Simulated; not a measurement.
# GaP: symmetry broken, then relaxed, part 2 of 2

Aim: for GaP, break the symmetry and see whether a relaxation comes back.

DFT r2SCAN, scalar-relativistic, plane waves, PAW. The steps go on from the part before.

## Step 8: Single point of the disturbed structure

input.yaml reads:

```yaml
crystal:
  lattice:
    - [0.0, 2.72525, 2.72525]
    - [2.72525, 0.0, 2.72525]
    - [2.72525, 2.72525, 0.0]
  atoms:
    - { symbol: Ga, position: [0.0049294678, -0.0004736301, -0.0021710907] }
    - { symbol: P, position: [0.7450705322, 0.7504736301, 0.7521710907] }
basis:
  ecutwfc: 500
kpoints:
  mp_grid: { grid: [8, 8, 8] }
hamiltonian:
  xc: r2scan
scf:
  occupations: { method: gaussian, width: 0.05 }
output:
  forces: true
  stress: true
  eigenvalues: true
  write_density: true
  write_potential: true
  elf: true
  volumetric_format: npy
```

On the command line:

```sh
$ dft run input.yaml --threads 2 --pin off --max-ram 5120MiB --backend cpu --events-out ev --progress --plain --runs-dir out
```

Output, shortened:

```text
Warning: RAYON_NUM_THREADS=2 ignored (pool sized by the plan → 2); use --threads N
[...]
Pseudopotentials: kind: paw
Pseudopotential: Ga, paw, valence charge 13, recommended cutoff 500 eV (meta_gga), Ga.paw
Pseudopotential: P, paw, valence charge 5, recommended cutoff 500 eV (meta_gga), P.paw
Functional definition: r2SCAN
[...]
Crystal: 2 atoms, lattice volume = 40.481 Å³
Basis set: ecut = 500 eV, 965 PW (Γ), exchange–correlation on 120×120×120 points (64 copies of the dense FFT grid, shifted against one another)
Bands: 13, of which v1, the nominal top of the filled ones, is band 9 counted from 1 (8 counted from 0)
Symmetry: 1 space group operations
Space group: P1 (ITA 1), of the structure as read, at distance tolerance 3.4e-5 Å
k-points: 260 of 512 (time reversal used)
[...]
SCF iter   1: F=—  HF=-4550.468258 eV  |F-HF|=—  |Δ(HF+E_count)|=         —  Δρ=8.76e-3  dr2=1.84e-2  dr2_τ=7.37e-3  ethr=1.77e-3  ⟨swp⟩=5.8  Hψ=21639  notcnv=0
[...]
SCF iter   6: F=-4550.477460 eV  HF=-4550.477460 eV  |F-HF|=6.38e-8  |Δ(HF+E_count)|=   5.97e-7  Δρ=9.82e-6  dr2=3.87e-8  dr2_τ=3.44e-9  ethr=5.56e-10  ⟨swp⟩=11.0  Hψ=31235  notcnv=0
[...]
SCF converged after 6 iterations
Free energy (F): -4550.477460 eV
[...]
E sigma→0 (E₀):  -4550.477460 eV
Fermi energy:    7.880708 eV
[...]
--- Forces (eV/Å), atoms counted from 1 ---
  atom   1  Ga     0.15885005    -0.16470929    -0.25493791
  atom   2  P     -0.15884998     0.16470795     0.25493516
[...]
--- Stress (GPa, compression-positive) ---
        0.087363      -0.732224      -0.473660
       -0.732224       0.086556       0.456898
       -0.473660       0.456897       0.070480
  P = ⅓ Tr σ = 0.0815 GPa (0.815 kbar)
--- Band table (eV; the first three rows and the last of 260) ---
  k-point 0: bands = ["-8.0974", "-8.0891", "-8.0873", "-7.9784", "-7.9783", "-6.1256", "6.7826", "6.9384", "6.9757", "9.2649", "11.0303", "11.0496", "11.1423"]
[...]
```

It took 8.7 s on 2 threads of Intel Xeon 6975P-C (Granite Rapids), shared host; peak memory 0.66 GiB.

Axes a, b and c in the maps are those of this run's conventional cell (a, b, c = 6.675, 3.854, 3.854 Å).

Density in a lattice plane of the grid's cell (edges 6.68 and 3.85 Å, at 0.000 of the third edge), which holds Ga and P.

Ten even steps from '0' (0.02 e/Å³) to '9' (52.41 e/Å³):
```
300000000000000000000013
000000000000000000000000
000000000000000000000000
000000000000000000000000
000000000000000000000000
000000000000000000000000
000000000000000000000000
000000000000000000000000
000000000000000000000000
000000000000000000000000
341000000000000000000000
940000000000000000000004
```
Columns run along the first of these edges and rows up along the second, over one cell in 24 and 12 even steps from the bottom left corner. Atoms in the plane (fractional): Ga at (0.00, 0.00), P at (0.25, 0.75).

ELF in the same plane.

Ten even steps from ' ' (0.00) to '@' (0.91):
```
  ..::**@@@@##--==##%%##++::        ..::::::    
..--**@@@@**..  ::##%%**--..      ..::::::::....
--**@@@@**      ==####==..        ..::::::::::::
++%%@@##::    --**##++::          ..::::::::::--
**%%%%%%**++**####++::            ......::::::==
**%%@@@@@@@@@@##++::                      ....--
**%%@@@@@@@@##==::                          ..--
++********++==::                            ..--
----::----::::......::......              ..::--
......::::--============--::..          ....::::
      ::--++##########**++--..        ....::::..
==  ..--**@@@@%%####%%##**--..        ..::::..  
```
Columns run along the first of these edges and rows up along the second, over one cell in 24 and 12 even steps from the bottom left corner. Atoms in the plane (fractional): Ga at (0.00, 0.00), P at (0.25, 0.75).

Both are smooth fields of the valence electrons: close to the nuclei they are not physical.

The highest ELF values outside the cores: 0.92 on the P–Ga line, 0.9 Å from P.

## Step 9: Relaxing from there

Changes to input.yaml since step 8:

```diff
@@ -24 +24,5 @@
   volumetric_format: npy
+relax:
+  adjacent_minimum: "off"
+  f_tol: 0.01
+  max_steps: 80
```

On the command line:

```sh
$ dft run input.yaml --threads 2 --pin off --max-ram 5120MiB --backend cpu --events-out ev --progress --plain --runs-dir out
```

Output, shortened:

```text
Warning: output.stress: scf.convergence.dr2_threshold = 1e-7 eV (the SCF's general default) is looser than the 2e-10 eV advised for a printed stress (1e-10 eV for each atom of the cell: 2). What an SCF threshold leaves in a stress goes as its square root, and in the free energy as the [...]
Warning: RAYON_NUM_THREADS=2 ignored (pool sized by the plan → 2); use --threads N
[...]
[... 4 set-up lines as earlier in the session ...]
[...]
Crystal: 2 atoms, lattice volume = 40.481 Å³
Basis set: ecut = 500 eV, 965 PW (Γ), exchange–correlation on 120×120×120 points (64 copies of the dense FFT grid, shifted against one another)
Bands: 13, of which v1, the nominal top of the filled ones, is band 9 counted from 1 (8 counted from 0)
[... 2 set-up lines as earlier in the session ...]
[...]
SCF converged after 2 iterations
Free energy (F): -4550.482855 eV
[...]
E sigma→0 (E₀):  -4550.482855 eV
Fermi energy:    7.846479 eV
[...]
--- Forces (eV/Å), atoms counted from 1 ---
  atom   1  Ga     0.00034842    -0.00035700    -0.00047191
  atom   2  P     -0.00036449     0.00037374     0.00049856
[...]
--- Stress (GPa, compression-positive) ---
        0.043017      -0.001430      -0.001072
       -0.001430       0.043017       0.001045
       -0.001072       0.001045       0.043016
  P = ⅓ Tr σ = 0.0430 GPa (0.430 kbar)
--- Band table (eV; the first three rows and the last of 260) ---
  k-point 0: bands = ["-8.0890", "-8.0890", "-8.0890", "-7.9766", "-7.9766", "-6.1261", "6.8995", "6.8998", "6.8999", "9.2650", "11.0726", "11.0727", "11.0729"]
[...]
--- Relaxed structure (4 steps of the walk, 4 accepted, 0 SCFs on fresh bases) ---
  F+E_penalty+E_count = -4550.48285463 eV   max|allowed force component| = 4.674e-4 eV/Å
  atoms:
    - { symbol: Ga, position: [1.1251169434317443e-5, -2.1702961423094694e-6, -4.456229962018138e-6] }
    - { symbol: P, position: [0.7499887488305657, 0.7500021702961419, 0.7500044562299621] }
```

It took 30 s on 2 threads of Intel Xeon 6975P-C (Granite Rapids), shared host; peak memory 0.75 GiB.

The steps of the relaxation:

```csv
step,E - E(step 1) (eV/cell),largest force component (eV/Å)
1,0.0000,0.2549
2,-0.0045,0.1004
3,-0.0054,0.0004
4,-0.0054,0.0005
```

Step 1 is the start.

Axes a, b and c in the maps are those of this run's conventional cell (a, b, c = 5.450, 5.450, 5.450 Å).

Density in a lattice plane of the grid's cell (edges 5.45 and 5.45 Å, at 0.000 of the third edge), which holds Ga.

Ten even steps from '0' (0.02 e/Å³) to '9' (52.56 e/Å³):
```
420000000000000000000002
000000000000000000000000
000000000000000000000000
000000000000000000000000
000000000000000000000000
000000000000000000000000
000000000000000000000000
000000000000000000000000
000000000002420000000000
000000000015951000000000
000000000002420000000000
000000000000000000000000
000000000000000000000000
000000000000000000000000
000000000000000000000000
000000000000000000000000
000000000000000000000000
000000000000000000000000
420000000000000000000002
951000000000000000000015
```
Columns run along the first of these edges and rows up along the second, over one cell in 24 and 20 even steps from the bottom left corner. Atoms in the plane (fractional): Ga at (0.00, 0.00), Ga at (0.50, 0.50).

ELF in the same plane.

Ten even steps from ' ' (0.01) to '@' (0.58):
```
    ..--======--..              ..--======--..  
..::--==++****++--..          ..--++****++==--::
--====++##@@%%##++--::..  ..::--++##%%@@##++==--
====++##@@@@@@%%##++--::::::--++##%%@@@@@@##++==
====**##@@@@@@@@@@##**==--==**##@@@@@@@@@@##**==
::::--++##%%@@@@@@##++======++##@@@@@@%%##++--::
  ..::--++##%%@@##++====----==++##@@%%##++--::..
      ..--++****++==--::..::--==++****++--..    
        ..--======--..      ..--======--..      
        ..::====--::    ##    ::--==--::..      
        ..--======--..      ..--======--..      
      ..--++****++==--::..::--==++****++--..    
  ..::--++##%%@@##++==----====++##@@%%##++--::..
::::--++##%%@@@@@@##++======++##@@@@@@%%##++--::
--==**##@@@@@@@@@@##**======**##@@@@@@@@@@##**==
====++##@@@@@@%%##++--::::::--++##%%@@@@@@##++==
----==++##@@%%##++--::..  ..::--++##%%@@##++====
..::--==++****++--..          ..--++****++==--::
    ..--======--..              ..--======--..  
##    ::--==--::..              ..::====--::    
```
Columns run along the first of these edges and rows up along the second, over one cell in 24 and 20 even steps from the bottom left corner. Atoms in the plane (fractional): Ga at (0.00, 0.00), Ga at (0.50, 0.50).

Both are smooth fields of the valence electrons: close to the nuclei they are not physical.

Maxima of ELF outside the ion cores: 0.92 on the P–Ga line, 0.9 Å from P.

## Step 10: Outcome

The summary covers parts 1 to 2. Changes of volume or cell count from the first structure of part 1.

| quantity | value |
| --- | --- |
| cost of the disturbance (symmetry broken, then relaxed, step 3) | 195.0 meV/atom |
| end of the relaxation, from the reference (symmetry broken, then relaxed, step 3) | -0.0 meV/atom |
| final space group (symmetry broken, then relaxed, step 3) | F-43m (tolerance 0.05 Å; reference F-43m) |
| volume change (symmetry broken, then relaxed, step 3) | +0.04 % |
| cost of the disturbance (symmetry broken, then relaxed, step 7) | 2.7 meV/atom |
| end of the relaxation, from the reference (symmetry broken, then relaxed, step 7) | -0.0 meV/atom |
| final space group (symmetry broken, then relaxed, step 7) | F-43m (tolerance 0.05 Å; reference F-43m) |

What this shows: Symmetry broken, then relaxed, step 3: it comes back to the reference (within 1.5 meV/atom), so the structure resists this disturbance. Symmetry broken, then relaxed, step 7: it comes back to the reference (within 1.5 meV/atom), so the structure resists this disturbance.
